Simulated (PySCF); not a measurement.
# A diatomic session: BeO

One job finds the state of BeO, follows it along the bond with each method and fits the curves.

Program: PySCF 2.14.0. Level of theory: Be aug-cc-pVDZ, O aug-cc-pVDZ, no relativity. These are calculated values, not measurements.

## Step 1: Input

Settings of the job:

| Item | Value |
| --- | --- |
| atoms | Be, O |
| charge | 0 |
| basis | Be aug-cc-pVDZ, O aug-cc-pVDZ |
| Hamiltonian | no relativity |
| basis functions | 46 |
| electrons treated | 12 |
| masses in u | 9.0122, 15.9949 |
| levels | PBE0, PBE, r²SCAN, B3LYP, B97-3, r²SCAN0, HSE06, HF, MP2, SCS-MP2, CCSD, CCSD(T) |
| grid | 80 radial by 434 angular points |
| occupations | held fixed by the projection of orbital angular momentum |
| dissociation limit | Be + O, each in its ground configuration |
| starting distance in angstrom | 1.560 |
| values of 2S to try | 0, 2 |

Run with:

```bash
$ OMP_NUM_THREADS=1 python dia.py task.json out
```

After this run come: First curve: PBE0; Other states along the same grid; PBE; r²SCAN (meta-GGA); B3LYP; B97-3 (global hybrid GGA); r²SCAN0 (hybrid meta-GGA); HSE06; RHF (mean field); Adding correlation.

**Question.** What will these runs give? Wanted: for each run, Re; ωe; De; μ.

The runs gave:

Lowest PBE0 solution found, without spin–orbit coupling: ¹Σ⁺ (singlet), closed shell. State 2 has its PBE0 minimum 0.60 eV higher. State 3 has its PBE0 minimum 0.64 eV higher, as a spin-mixed determinant (⟨S²⟩ = 1.01), so this is no gap between pure states. State 4 has its PBE0 minimum 1.91 eV higher. The other levels ran on the lowest alone.

| level | Re (Å) | ωe (cm⁻¹) | De (eV) | μ (D) |
| --- | --- | --- | --- | --- |
| RHF | 1.309 | 1671 | 1.39 | -7.39 |
| RHF-MP2 | 1.369 | 1334 | 4.75 | n/a |
| RHF-SCS-MP2 | 1.361 | 1372 | 4.41 | n/a |
| RHF-CCSD | 1.343 | 1494 | 3.59 | n/a |
| RHF-CCSD(T) | 1.359 | 1387 | 3.86 | n/a |
| PBE | 1.359 | 1425 | 4.98 | -5.99 |
| r²SCAN | 1.348 | 1478 | 4.67 | -6.34 |
| B3LYP | 1.339 | 1498 | 4.51 | -6.44 |
| PBE0 | 1.337 | 1514 | 4.31 | -6.52 |
| r²SCAN0 | 1.332 | 1543 | 4.13 | -6.72 |
| B97-3 | 1.335 | 1521 | 4.39 | -6.56 |
| HSE06 | 1.337 | 1511 | 4.32 | -6.52 |
| measured | 1.3309 | 1487.32 | n/a | n/a |

De is counted to Be + O in their ground configurations. A positive dipole means Be(−)O(+).

Measured values: Huber and Herzberg, Constants of Diatomic Molecules, 1979.

Differences from the measured constants:

| level | Re (mÅ) | ωe (%) |
| --- | --- | --- |
| RHF | -22 | +12.4 |
| RHF-MP2 | +38 | -10.3 |
| RHF-SCS-MP2 | +30 | -7.8 |
| RHF-CCSD | +12 | +0.5 |
| RHF-CCSD(T) | +28 | -6.7 |
| PBE | +28 | -4.2 |
| r²SCAN | +17 | -0.6 |
| B3LYP | +8 | +0.7 |
| PBE0 | +7 | +1.8 |
| r²SCAN0 | +1 | +3.7 |
| B97-3 | +4 | +2.3 |
| HSE06 | +6 | +1.6 |

What this shows: Against the measured constants, the bond length is nearest at r²SCAN0 (+1 mÅ) and farthest at RHF-MP2 (+38 mÅ); the wavenumber is nearest at RHF-CCSD (+0.5 %) and farthest at RHF (+12.4 %). Hartree–Fock falls on the short and stiff side, its usual fault. PBE has the long and soft bond that GGAs tend to give. In a basis this small the correlated methods are far from their limit, so the ranking is that of method and basis together. Among the levels with a De in the table, it runs from 1.39 eV (RHF) to 4.98 eV (PBE).

Correlated steps freeze 1 core orbital. T1 is 0.042 near the minimum (highest on the curve 0.053), which may point to more than one leading configuration.

**Sources of the measured values.**

Huber and Herzberg, Constants of Diatomic Molecules, 1979 reports, for the gas: bond length Re 1.3309 Å; harmonic wavenumber ωe 1487.32 cm⁻¹.
